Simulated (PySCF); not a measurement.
**BeCl⁺: the SCF solver's settings**

The same problem is solved with other solver options, one edit a run.

Program: PySCF 2.14.0. Level of theory: method and basis as typed in the scripts. These are calculated values, not measurements.

## (1) The system as given

BeCl⁺: 2 atoms, charge 1, spin multiplicity 1.

Bond lengths: Be1–Cl2 1.888 Å.

## (2) The base run

Input file input.py:

```python
from pyscf import gto, scf, mp

mol = gto.M(
    atom='Be 0 0 0; Cl 0 0 1.888',
    basis='crenbl',
    ecp={'Be': 'crenbl', 'Cl': 'crenbl'},
    charge=1,
    spin=0,
    verbose=4,
)
mf = scf.RHF(mol)
mf.kernel()
mp.MP2(mf).kernel()
mf.dip_moment()
print('orbital energies (hartree):', mf.mo_energy[..., max(0, mol.nelec[1]-3):mol.nelec[0]+3].round(4))
```

Started as:

```console
python input.py
```

The log of this run is left out.

In short: E(SCF) = -15.439465 Eh, 9 cycles, E(MP2) − E(SCF) = -0.06345 Eh.

The bond length is a typed value, not an optimised one. The dipole of an ion depends on the origin.

## (3) Point-group symmetry on

Variant 1 changes point-group symmetry: off → on.

input.py: that of step 2 with these lines changed.

```diff
@@ -8,2 +8,3 @@
     spin=0,
+    symmetry=True,
     verbose=4,
```

Started as:

```console
python input.py
```

Log, shortened:

```text
[lines on the frontier levels of each cycle are left out]
PySCF version 2.14.0

[INPUT] verbose = 4
[INPUT] num. atoms = 2
[INPUT] num. electrons = 8
[INPUT] charge = 1
[INPUT] spin (= nelec alpha-beta = 2S) = 0
[INPUT] symmetry True subgroup None
[INPUT] Mole.unit = angstrom
[INPUT] Symbol           X                Y                Z      unit          X                Y                Z       unit  Magmom
[INPUT]  1 Be     0.000000000000   0.000000000000   0.000000000000 AA    0.000000000000   0.000000000000   0.000000000000 Bohr   0.0
[INPUT]  2 Cl     0.000000000000   0.000000000000   1.888000000000 AA    0.000000000000   0.000000000000   3.567802923179 Bohr   0.0

nuclear repulsion = 3.92398355555085
point group symmetry = Coov
symmetry origin: [0.         0.         2.88822141]
symmetry axis x: [1. 0. 0.]
symmetry axis y: [0. 1. 0.]
symmetry axis z: [0. 0. 1.]
num. orbitals of irrep A1 = 16
num. orbitals of irrep E1x = 8
num. orbitals of irrep E1y = 8
number of shells = 16
number of NR pGTOs = 32
number of NR cGTOs = 32
basis = crenbl
ecp = {'Be': 'crenbl', 'Cl': 'crenbl'}

******** <class 'pyscf.scf.hf_symm.SymAdaptedRHF'> ********
method = SymAdaptedRHF
initial guess = minao
damping factor = 0
level_shift factor = 0
DIIS = <class 'pyscf.scf.diis.CDIIS'>
diis_start_cycle = 1
diis_space = 8
diis_damp = 0
SCF conv_tol = 1e-09
SCF conv_tol_grad = None
SCF max_cycles = 50
direct_scf = True
direct_scf_tol = 1e-13
Freeze 0 electrons in irreps []
    8 free electrons in irreps A1 E1x E1y
Set gradient conv threshold to 3.16228e-05
Initial guess from minao.
init E= 170.049455855227
cycle= 1 E= -15.2268362631762  delta_E= -185  |g|= 0.748  |ddm|= 2.64
cycle= 2 E= -15.4228243928578  delta_E= -0.196  |g|= 0.22  |ddm|=  1.3
cycle= 3 E= -15.4371179635468  delta_E= -0.0143  |g|= 0.0709  |ddm|= 0.323
cycle= 4 E= -15.4391986590802  delta_E= -0.00208  |g|= 0.0141  |ddm|= 0.0925
cycle= 5 E= -15.4394327178625  delta_E= -0.000234  |g|= 0.00428  |ddm|= 0.0347
cycle= 6 E= -15.4394647555296  delta_E= -3.2e-05  |g|= 0.000637  |ddm|= 0.0175
cycle= 7 E= -15.4394654381883  delta_E= -6.83e-07  |g|= 0.000132  |ddm|= 0.00227
cycle= 8 E= -15.4394654634267  delta_E= -2.52e-08  |g|= 1.74e-05  |ddm|= 0.000405
cycle= 9 E= -15.4394654636795  delta_E= -2.53e-10  |g|= 1.54e-06  |ddm|= 3.63e-05
Extra cycle  E= -15.4394654636811  delta_E= -1.65e-12  |g|= 4.75e-07  |ddm|= 3.07e-06
converged SCF energy = -15.4394654636811

******** <class 'pyscf.mp.mp2.RMP2'> ********
nocc = 4, nmo = 32
E(RMP2) = -15.5029179821352  E_corr = -0.063452518454118
E(SCS-RMP2) = -15.5029180691429  E_corr = -0.0634526054617527
E_corr(same-spin) = -0.0146427884806026
E_corr(oppo-spin) = -0.0488097299735154

WARN: System has nonzero charge 1; the dipole moment is origin-dependent.
Location of origin: [0. 0. 0.]

Dipole moment(X, Y, Z, Debye):  0.00000,  0.00000, -3.14714
orbital energies (hartree): [-0.7623 -0.6898 -0.6898 -0.318  -0.183  -0.183 ]
```

Run time: 0.81 s. Hardware: 1 thread, shared host.

Outcome: E(SCF) = -15.439465 Eh (no change), 9 cycles, E(MP2) − E(SCF) = -0.06345 Eh.

## (4) Convergence threshold 1e-07 hartree

Variant 2 changes convergence threshold: default → 1e-07 hartree.

input.py: that of step 2 with these lines changed.

```diff
@@ -11,2 +11,3 @@
 mf = scf.RHF(mol)
+mf.conv_tol = 1e-07
 mf.kernel()
```

Started as:

```console
python input.py
```

Log, shortened:

```text
[lines on the frontier levels of each cycle are left out]
PySCF version 2.14.0

[INPUT] verbose = 4
[INPUT] num. atoms = 2
[INPUT] num. electrons = 8
[INPUT] charge = 1
[INPUT] spin (= nelec alpha-beta = 2S) = 0
[INPUT] symmetry False subgroup None
[INPUT] Mole.unit = angstrom
[INPUT] Symbol           X                Y                Z      unit          X                Y                Z       unit  Magmom
[INPUT]  1 Be     0.000000000000   0.000000000000   0.000000000000 AA    0.000000000000   0.000000000000   0.000000000000 Bohr   0.0
[INPUT]  2 Cl     0.000000000000   0.000000000000   1.888000000000 AA    0.000000000000   0.000000000000   3.567802923179 Bohr   0.0

nuclear repulsion = 3.92398355555085
number of shells = 16
number of NR pGTOs = 32
number of NR cGTOs = 32
basis = crenbl
ecp = {'Be': 'crenbl', 'Cl': 'crenbl'}

******** <class 'pyscf.scf.hf.RHF'> ********
method = RHF
initial guess = minao
damping factor = 0
level_shift factor = 0
DIIS = <class 'pyscf.scf.diis.CDIIS'>
diis_start_cycle = 1
diis_space = 8
diis_damp = 0
SCF conv_tol = 1e-07
SCF conv_tol_grad = None
SCF max_cycles = 50
direct_scf = True
direct_scf_tol = 1e-13
Set gradient conv threshold to 0.000316228
Initial guess from minao.
init E= 170.049455855227
cycle= 1 E= -15.2268362631762  delta_E= -185  |g|= 0.748  |ddm|= 2.64
cycle= 2 E= -15.4228243928578  delta_E= -0.196  |g|= 0.22  |ddm|=  1.3
cycle= 3 E= -15.4371179635468  delta_E= -0.0143  |g|= 0.0709  |ddm|= 0.323
cycle= 4 E= -15.4391986590802  delta_E= -0.00208  |g|= 0.0141  |ddm|= 0.0925
cycle= 5 E= -15.4394327178624  delta_E= -0.000234  |g|= 0.00428  |ddm|= 0.0347
cycle= 6 E= -15.4394647555296  delta_E= -3.2e-05  |g|= 0.000637  |ddm|= 0.0175
cycle= 7 E= -15.4394654381883  delta_E= -6.83e-07  |g|= 0.000132  |ddm|= 0.00227
cycle= 8 E= -15.4394654634267  delta_E= -2.52e-08  |g|= 1.74e-05  |ddm|= 0.000405
Extra cycle  E= -15.4394654636385  delta_E= -2.12e-10  |g|= 5.8e-06  |ddm|= 2.57e-05
converged SCF energy = -15.4394654636385

******** <class 'pyscf.mp.mp2.RMP2'> ********
nocc = 4, nmo = 32
E(RMP2) = -15.5029175878082  E_corr = -0.0634521241697595
E(SCS-RMP2) = -15.5029176819958  E_corr = -0.0634522183573126
E_corr(same-spin) = -0.0146426892073833
E_corr(oppo-spin) = -0.0488094349623762

WARN: System has nonzero charge 1; the dipole moment is origin-dependent.
Location of origin: [0. 0. 0.]

Dipole moment(X, Y, Z, Debye):  0.00000, -0.00000, -3.14719
orbital energies (hartree): [-0.7623 -0.6898 -0.6898 -0.318  -0.183  -0.183 ]
```

It took 0.83 s on 1 thread, shared host.

Outcome: E(SCF) = -15.439465 Eh (no change), 8 cycles, E(MP2) − E(SCF) = -0.06345 Eh.

## (5) Initial guess mod_huckel

Variant 3 changes initial guess: minao → mod_huckel.

input.py: that of step 2 with these lines changed.

```diff
@@ -11,2 +11,3 @@
 mf = scf.RHF(mol)
+mf.init_guess = 'mod_huckel'
 mf.kernel()
```

Started as:

```console
python input.py
```

Log:

```text
PySCF version 2.14.0

[INPUT] verbose = 4
[INPUT] num. atoms = 2
[INPUT] num. electrons = 8
[INPUT] charge = 1
[INPUT] spin (= nelec alpha-beta = 2S) = 0
[INPUT] symmetry False subgroup None
[INPUT] Mole.unit = angstrom
[INPUT] Symbol           X                Y                Z      unit          X                Y                Z       unit  Magmom
[INPUT]  1 Be     0.000000000000   0.000000000000   0.000000000000 AA    0.000000000000   0.000000000000   0.000000000000 Bohr   0.0
[INPUT]  2 Cl     0.000000000000   0.000000000000   1.888000000000 AA    0.000000000000   0.000000000000   3.567802923179 Bohr   0.0

nuclear repulsion = 3.92398355555085
number of shells = 16
number of NR pGTOs = 32
number of NR cGTOs = 32
basis = crenbl
ecp = {'Be': 'crenbl', 'Cl': 'crenbl'}

******** <class 'pyscf.scf.hf.RHF'> ********
method = RHF
initial guess = mod_huckel
damping factor = 0
level_shift factor = 0
DIIS = <class 'pyscf.scf.diis.CDIIS'>
diis_start_cycle = 1
diis_space = 8
diis_damp = 0
SCF conv_tol = 1e-09
SCF conv_tol_grad = None
SCF max_cycles = 50
direct_scf = True
direct_scf_tol = 1e-13
Set gradient conv threshold to 3.16228e-05
Initial guess from on-the-fly Huckel, doi:10.1021/acs.jctc.8b01089,
employing the updated GWH rule from doi:10.1021/ja00480a005.
Spherically averaged atomic HF for {'Be', 'Cl'}

******** <class 'pyscf.scf.atom_hf.AtomSphAverageRHF'> ********
method = AtomSphAverageRHF
initial guess = minao
damping factor = 0
level_shift factor = 0
DIIS = <class 'pyscf.scf.diis.CDIIS'>
diis_start_cycle = 1
diis_space = 8
diis_damp = 0
SCF conv_tol = 1e-09
SCF conv_tol_grad = None
SCF max_cycles = 50
direct_scf = True
direct_scf_tol = 1e-13
atom = Be
Set gradient conv threshold to 3.16228e-05
Initial guess from minao.
init E= 168.261130420567
cycle= 1 E= -0.704494713131479  delta_E= -169  |g|=    0  |ddm|= 4.63
cycle= 2 E= -0.949345187888076  delta_E= -0.245  |g|=    0  |ddm|= 3.71
cycle= 3 E= -0.961657559802133  delta_E= -0.0123  |g|=    0  |ddm|= 0.641
cycle= 4 E= -0.961665046302208  delta_E= -7.49e-06  |g|=    0  |ddm|= 0.0153
cycle= 5 E= -0.961665063076662  delta_E= -1.68e-08  |g|=    0  |ddm|= 0.000721
cycle= 6 E= -0.961665063085597  delta_E= -8.93e-12  |g|=    0  |ddm|= 1.55e-05
Extra cycle  E= -0.961665063085597  delta_E= -2.22e-16  |g|=    0  |ddm|= 3.45e-10
Atomic HF for atom  Be  converged. SCF energy = -0.961665063085597

******** <class 'pyscf.scf.atom_hf.AtomSphAverageRHF'> ********
method = AtomSphAverageRHF
initial guess = minao
damping factor = 0
level_shift factor = 0
DIIS = <class 'pyscf.scf.diis.CDIIS'>
diis_start_cycle = 1
diis_space = 8
diis_damp = 0
SCF conv_tol = 1e-09
SCF conv_tol_grad = None
SCF max_cycles = 50
direct_scf = True
direct_scf_tol = 1e-13
atom = Cl
Set gradient conv threshold to 3.16228e-05
Initial guess from minao.
init E= 1.7962623655886
cycle= 1 E= -14.4856953225968  delta_E= -16.3  |g|=    0  |ddm|= 1.51
cycle= 2 E= -14.4985570352401  delta_E= -0.0129  |g|=    0  |ddm|= 0.137
cycle= 3 E= -14.4987197564323  delta_E= -0.000163  |g|=    0  |ddm|= 0.0291
cycle= 4 E= -14.4987263113318  delta_E= -6.55e-06  |g|=    0  |ddm|= 0.00749
cycle= 5 E= -14.4987264323578  delta_E= -1.21e-07  |g|=    0  |ddm|= 0.00132
cycle= 6 E= -14.4987264329988  delta_E= -6.41e-10  |g|=    0  |ddm|= 0.000112
Extra cycle  E= -14.4987264329988  delta_E= -8.88e-15  |g|=    0  |ddm|= 3.82e-07
Atomic HF for atom  Cl  converged. SCF energy = -14.4987264329988

  HOMO = -0.431940255853204  LUMO = -0.00374628293183907  gap/eV = 11.65175
init E= -15.2723004289504
  HOMO = -0.635952504124115  LUMO = -0.388241927649041  gap/eV = 6.74055
cycle= 1 E= -15.4315143972261  delta_E= -0.159  |g|= 0.146  |ddm|= 1.05
  HOMO = -0.722606197463808  LUMO = -0.315743299093582  gap/eV = 11.07130
cycle= 2 E= -15.4379993330545  delta_E= -0.00648  |g|= 0.0597  |ddm|= 0.243
  HOMO = -0.691202551916682  LUMO = -0.320245097792507  gap/eV = 10.09427
cycle= 3 E= -15.4392778055353  delta_E= -0.00128  |g|= 0.0105  |ddm|= 0.0637
  HOMO = -0.690674943340754  LUMO = -0.317307518620494  gap/eV = 10.15985
cycle= 4 E= -15.4394419535928  delta_E= -0.000164  |g|= 0.00343  |ddm|= 0.0263
  HOMO = -0.689822633033553  LUMO = -0.318053587118797  gap/eV = 10.11635
cycle= 5 E= -15.4394647072302  delta_E= -2.28e-05  |g|= 0.000712  |ddm|= 0.0129
  HOMO = -0.68975878914103  LUMO = -0.317996161957245  gap/eV = 10.11618
cycle= 6 E= -15.4394654390393  delta_E= -7.32e-07  |g|= 0.000149  |ddm|= 0.00236
  HOMO = -0.689776268379345  LUMO = -0.317997661322427  gap/eV = 10.11661
cycle= 7 E= -15.4394654635235  delta_E= -2.45e-08  |g|= 1.31e-05  |ddm|= 0.000514
  HOMO = -0.689779300329449  LUMO = -0.317995028602368  gap/eV = 10.11677
cycle= 8 E= -15.4394654636794  delta_E= -1.56e-10  |g|= 1.84e-06  |ddm|= 4e-05
  HOMO = -0.689779892977215  LUMO = -0.317994510497951  gap/eV = 10.11680
Extra cycle  E= -15.4394654636811  delta_E= -1.72e-12  |g|= 5.65e-07  |ddm|= 4.53e-06
converged SCF energy = -15.4394654636811

******** <class 'pyscf.mp.mp2.RMP2'> ********
nocc = 4, nmo = 32
E(RMP2) = -15.5029179606311  E_corr = -0.0634524969500395
E(SCS-RMP2) = -15.5029180501204  E_corr = -0.0634525864393068
E_corr(same-spin) = -0.0146427806547007
E_corr(oppo-spin) = -0.0488097162953388

WARN: System has nonzero charge 1; the dipole moment is origin-dependent.
Location of origin: [0. 0. 0.]

Dipole moment(X, Y, Z, Debye): -0.00000, -0.00000, -3.14714
orbital energies (hartree): [-0.7623 -0.6898 -0.6898 -0.318  -0.183  -0.183 ]
```

Wall time 0.85 s (1 thread, shared host).

This run: E(SCF) = -15.439465 Eh (no change), 8 cycles, E(MP2) − E(SCF) = -0.06345 Eh.

## (6) DIIS space off

Variant 4 changes DIIS space: default → off.

input.py: that of step 2 with these lines changed.

```diff
@@ -11,2 +11,3 @@
 mf = scf.RHF(mol)
+mf.diis = False
 mf.kernel()
```

Started as:

```console
python input.py
```

Log:

```text
PySCF version 2.14.0

[INPUT] verbose = 4
[INPUT] num. atoms = 2
[INPUT] num. electrons = 8
[INPUT] charge = 1
[INPUT] spin (= nelec alpha-beta = 2S) = 0
[INPUT] symmetry False subgroup None
[INPUT] Mole.unit = angstrom
[INPUT] Symbol           X                Y                Z      unit          X                Y                Z       unit  Magmom
[INPUT]  1 Be     0.000000000000   0.000000000000   0.000000000000 AA    0.000000000000   0.000000000000   0.000000000000 Bohr   0.0
[INPUT]  2 Cl     0.000000000000   0.000000000000   1.888000000000 AA    0.000000000000   0.000000000000   3.567802923179 Bohr   0.0

nuclear repulsion = 3.92398355555085
number of shells = 16
number of NR pGTOs = 32
number of NR cGTOs = 32
basis = crenbl
ecp = {'Be': 'crenbl', 'Cl': 'crenbl'}

******** <class 'pyscf.scf.hf.RHF'> ********
method = RHF
initial guess = minao
damping factor = 0
level_shift factor = 0
DIIS disabled
SCF conv_tol = 1e-09
SCF conv_tol_grad = None
SCF max_cycles = 50
direct_scf = True
direct_scf_tol = 1e-13
Set gradient conv threshold to 3.16228e-05
Initial guess from minao.
init E= 170.049455855227
  HOMO = -0.427844045238222  LUMO = 0.0937504113600003  gap/eV = 14.19331
cycle= 1 E= -15.2268362631762  delta_E= -185  |g|= 0.748  |ddm|= 2.64
  HOMO = -0.60146259145463  LUMO = -0.418739979817731  gap/eV = 4.97214
cycle= 2 E= -15.4228243928578  delta_E= -0.196  |g|= 0.22  |ddm|=  1.3
  HOMO = -0.72852977328134  LUMO = -0.31227875079737  gap/eV = 11.32677
cycle= 3 E= -15.4362566473428  delta_E= -0.0134  |g|= 0.0911  |ddm|= 0.354
  HOMO = -0.67098137542354  LUMO = -0.325871850226535  gap/eV = 9.39091
cycle= 4 E= -15.4387730557523  delta_E= -0.00252  |g|= 0.0405  |ddm|= 0.152
  HOMO = -0.697535232688856  LUMO = -0.315687849010091  gap/eV = 10.39060
cycle= 5 E= -15.4393106386296  delta_E= -0.000538  |g|= 0.0189  |ddm|= 0.0636
  HOMO = -0.68575089669037  LUMO = -0.319433287956335  gap/eV = 9.96801
cycle= 6 E= -15.4394294747514  delta_E= -0.000119  |g|= 0.00832  |ddm|= 0.0341
  HOMO = -0.691249211788346  LUMO = -0.317540744949914  gap/eV = 10.16913
cycle= 7 E= -15.4394566880883  delta_E= -2.72e-05  |g|= 0.00391  |ddm|= 0.0126
  HOMO = -0.688926512603979  LUMO = -0.318284579307496  gap/eV = 10.08568
cycle= 8 E= -15.4394632229515  delta_E= -6.53e-06  |g|= 0.00177  |ddm|= 0.00754
  HOMO = -0.69004286969329  LUMO = -0.317912096903579  gap/eV = 10.12619
cycle= 9 E= -15.439464864851  delta_E= -1.64e-06  |g|= 0.000851  |ddm|= 0.00268
  HOMO = -0.689595743828288  LUMO = -0.318055841710143  gap/eV = 10.11012
cycle= 10 E= -15.4394652975695  delta_E= -4.33e-07  |g|= 0.000403  |ddm|= 0.00174
  HOMO = -0.689823221689298  LUMO = -0.317980811670868  gap/eV = 10.11835
cycle= 11 E= -15.4394654161967  delta_E= -1.19e-07  |g|= 0.000201  |ddm|= 0.000631
  HOMO = -0.689738811519699  LUMO = -0.31800801850422  gap/eV = 10.11531
cycle= 12 E= -15.4394654498078  delta_E= -3.36e-08  |g|= 0.0001  |ddm|= 0.000432
  HOMO = -0.689785751388899  LUMO = -0.317992610134606  gap/eV = 10.11701
cycle= 13 E= -15.4394654595641  delta_E= -9.76e-09  |g|= 5.2e-05  |ddm|= 0.000169
  HOMO = -0.68977025749957  LUMO = -0.317997610802063  gap/eV = 10.11645
cycle= 14 E= -15.4394654624465  delta_E= -2.88e-09  |g|= 2.72e-05  |ddm|= 0.000115
  HOMO = -0.689780137649608  LUMO = -0.317994374804764  gap/eV = 10.11681
cycle= 15 E= -15.4394654633083  delta_E= -8.62e-10  |g|= 1.45e-05  |ddm|= 4.95e-05
  HOMO = -0.689777430879996  LUMO = -0.317995248505587  gap/eV = 10.11671
Extra cycle  E= -15.4394654635681  delta_E= -2.6e-10  |g|= 7.85e-06  |ddm|= 3.22e-05
converged SCF energy = -15.4394654635681

******** <class 'pyscf.mp.mp2.RMP2'> ********
nocc = 4, nmo = 32
E(RMP2) = -15.5029183576988  E_corr = -0.0634528941306347
E(SCS-RMP2) = -15.5029183903446  E_corr = -0.0634529267765271
E_corr(same-spin) = -0.0146429379002707
E_corr(oppo-spin) = -0.048809956230364

WARN: System has nonzero charge 1; the dipole moment is origin-dependent.
Location of origin: [0. 0. 0.]

Dipole moment(X, Y, Z, Debye):  0.00000, -0.00000, -3.14716
orbital energies (hartree): [-0.7623 -0.6898 -0.6898 -0.318  -0.183  -0.183 ]
```

Run time: 0.88 s. Hardware: 1 thread, shared host.

This run: E(SCF) = -15.439465 Eh (no change), 15 cycles, E(MP2) − E(SCF) = -0.06345 Eh.

## (7) All runs together

```csv
run,E(SCF) (hartree),from base (eV),cycles,gap (eV),after the SCF
base,-15.439465,0,9,10.12,MP2 correlation -1.727 eV
point-group symmetry on,-15.439465,0.0000,9,10.12,MP2 correlation -1.727 eV
convergence threshold 1e-07 hartree,-15.439465,0.0000,8,10.12,MP2 correlation -1.727 eV
initial guess mod_huckel,-15.439465,0.0000,8,10.12,MP2 correlation -1.727 eV
DIIS space off,-15.439465,0.0000,15,10.12,MP2 correlation -1.727 eV
```

Wall time on 1 thread, shared host, start-up included: base 0.9 s; point-group symmetry on 0.81 s; convergence threshold 1e-07 hartree 0.83 s; initial guess mod_huckel 0.85 s; DIIS space off 0.88 s.

Distance from each run's final energy (log10 hartree) by cycle:

```csv
run,cycle 1,cycle 2,cycle 3,cycle 5,cycle 8,cycle 12
base,-0.7,-1.8,-2.6,-4.5,-9.6,done
point-group symmetry on,-0.7,-1.8,-2.6,-4.5,-9.6,done
convergence threshold 1e-07 hartree,-0.7,-1.8,-2.6,-4.5,-9.7,done
initial guess mod_huckel,-2.1,-2.8,-3.7,-6.1,< -11,done
DIIS space off,-0.7,-1.8,-2.5,-3.8,-5.6,-7.9
```

In words: The SCF energy stays the same, to the digits that matter, with point-group symmetry on or convergence threshold 1e-07 hartree or initial guess mod_huckel or DIIS space off. The base needs 9 cycles and the run with DIIS space off needs 15.
